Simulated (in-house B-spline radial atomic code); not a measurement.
# Sn: ionisation energy by several methods

Wanted: one ionisation energy, Sn to configuration [Kr] 4d10 5s2 5p1, up the ladder of functionals.

The numbers are computed with in-house B-spline radial atomic code version 1 (Dirac-Coulomb, several functionals, exact exchange averaged over the configuration; spherical all-electron atom at the radial basis limit), except any that are marked as measured or tabulated.

## Step 1: What is computed

| Quantity | Value |
| --- | --- |
| element | tin (Z = 50) |
| charge | 0 |
| electrons | 50 |
| configuration | [Kr] 4d10 5s2 5p2 |
| nucleus | Fermi, rms radius 4.652 fm |

The outer shells:

[Kr] 4d10 5s2 5p2
```
[Kr] core
4d [↑↓][↑↓][↑↓][↑↓][↑↓]
5s [↑↓]
5p [↑ ][↑ ][  ]
```

The boxes only draw the filling; these runs are spin-restricted and spherical.

## Step 2: ωB97X

Settings, as recorded:

```ini
Z = 50
electrons = 50.0
configuration = [Kr] 4d10 5s2 5p2
hamiltonian = dirac
method = wb97x
spin_polarised = False
nucleus = fermi
rms_radius = 4.6519
mass_number = 120
atomic_mass = 119.902202557
speed_of_light = 137.035999084
exact_exchange = averaged over the configuration
```

Run with:

```bash
> python run_scf.py task.json out
```

The settings of every run stand in task.json; they run in order.

## Step 3: B3LYP

Changes to the settings of step 2:

```diff
@@ -4,3 +4,3 @@
 hamiltonian = dirac
-method = wb97x
+method = b3lyp
 spin_polarised = False
```

## Step 4: CAM-B3LYP

Changes to the settings of step 3:

```diff
@@ -4,3 +4,3 @@
 hamiltonian = dirac
-method = b3lyp
+method = camb3lyp
 spin_polarised = False
```

## Step 5: LC-ωPBE

Changes to the settings of step 4:

```diff
@@ -4,3 +4,3 @@
 hamiltonian = dirac
-method = camb3lyp
+method = lc_wpbe
 spin_polarised = False
```

Before running: The tabulated ionisation energy is 7.34392 ± 1.2e-05 eV (measured; NIST Atomic Spectra Database). What does each method give, and which comes nearest?

The runs gave:

| method | rung | total energy (hartree) | ΔSCF (eV) | with Breit, QED, recoil (eV) | −ε highest (eV) | corrected ΔSCF less tabulated (eV) |
| --- | --- | --- | --- | --- | --- | --- |
| B3LYP | global hybrid | -6179.2749 | 7.000 | 6.998 | 4.333 (5p3/2) | -0.346 |
| ωB97X | range-separated hybrid | -6179.3999 | 7.029 | 7.027 | 6.635 (5p3/2) | -0.317 |
| CAM-B3LYP | range-separated hybrid | -6179.5224 | 7.041 | 7.039 | 5.689 (5p3/2) | -0.305 |
| LC-ωPBE | range-separated hybrid | -6178.7764 | 7.033 | 7.031 | 6.851 (5p3/2) | -0.313 |

Tables give 7.34392 ± 1.2e-05 eV (measured; NIST Atomic Spectra Database) for the ionisation energy. CAM-B3LYP misses by -0.305 eV, the least, and B3LYP by -0.346 eV (4.7 %), the most. All methods miss on the same side by much the same amount, which points to something that they share. Open shells are averaged (over orientations, and over spins where the run is restricted), while tables refer to the lowest levels.

**Sources of the measured values.**

NIST Atomic Spectra Database reports: ionisation energy of Sn 7.34392 eV.

Cost: 4 timed runs behind this took 1.7 to 5.3 s of wall time each, on one thread (processor not recorded).
